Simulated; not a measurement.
# TaO2: the cost of one run

Method: DFT PBEsol, scalar-relativistic, plane waves, PAW.

1 further run of the same task is left out (set aside as unsound or not needed).

### 1 Starting point

It takes space group R-3m (No. 166, trigonal). The conventional cell has a = 3.422 Å, b = 3.422 Å, c = 19.416 Å, α = 90.00°, β = 90.00°, γ = 120.00°. Ta (site symmetry -3m) has 6 Se at 2.58 Å as nearest neighbours. Se (site symmetry 3m) has 3 Ta at 2.58 Å as nearest neighbours.

As a file:

```xyz
3
Lattice="1.7109 0.9878 6.4719 -1.7109 0.9878 6.4719 0.0000 -1.9756 6.4719" Properties=species:S:1:pos:R:3 pbc="T T T"
Ta    0.0000    0.0000    0.0000
Se    0.0000    0.0000    4.8068
Se    0.0000    0.0000   14.6088
```

It goes back to an entry of the Materials Project, which need not be the stable form.

This cell was relaxed beforehand with the same method: volume 21.88 Å³/atom, gap on the mesh none (metal).

### 2 Se → O: the starting cell

TaO2 starts from the relaxed positions of TaSe2, with all lengths scaled by 0.817, a guess from tabulated radii.

### 3 Quick check of gap, pressure and forces (TaO2)

input.yaml

```yaml
crystal:
  lattice:
    - [1.3986713302, 0.807523269, 5.2906523156]
    - [-1.3986713302, 0.807523269, 5.2906523156]
    - [0.0, -1.615046538, 5.2906523156]
  atoms:
    - { symbol: Ta, position: [0.0, 0.0, 0.0] }
    - { symbol: O, position: [0.2475739042, 0.2475739042, 0.2475739042] }
    - { symbol: O, position: [0.7524260958, 0.7524260958, 0.7524260958] }
basis:
  ecutwfc: 420
kpoints:
  mp_grid: { grid: [9, 9, 9] }
hamiltonian:
  xc: pbesol
scf:
  occupations: { method: gaussian, width: 0.1 }
output:
  forces: true
  stress: true
  eigenvalues: true
```

What time and memory should one allow on 1 thread of an Arm CPU, shared host?

About 3.5 s, with a peak of 0.32 GiB.
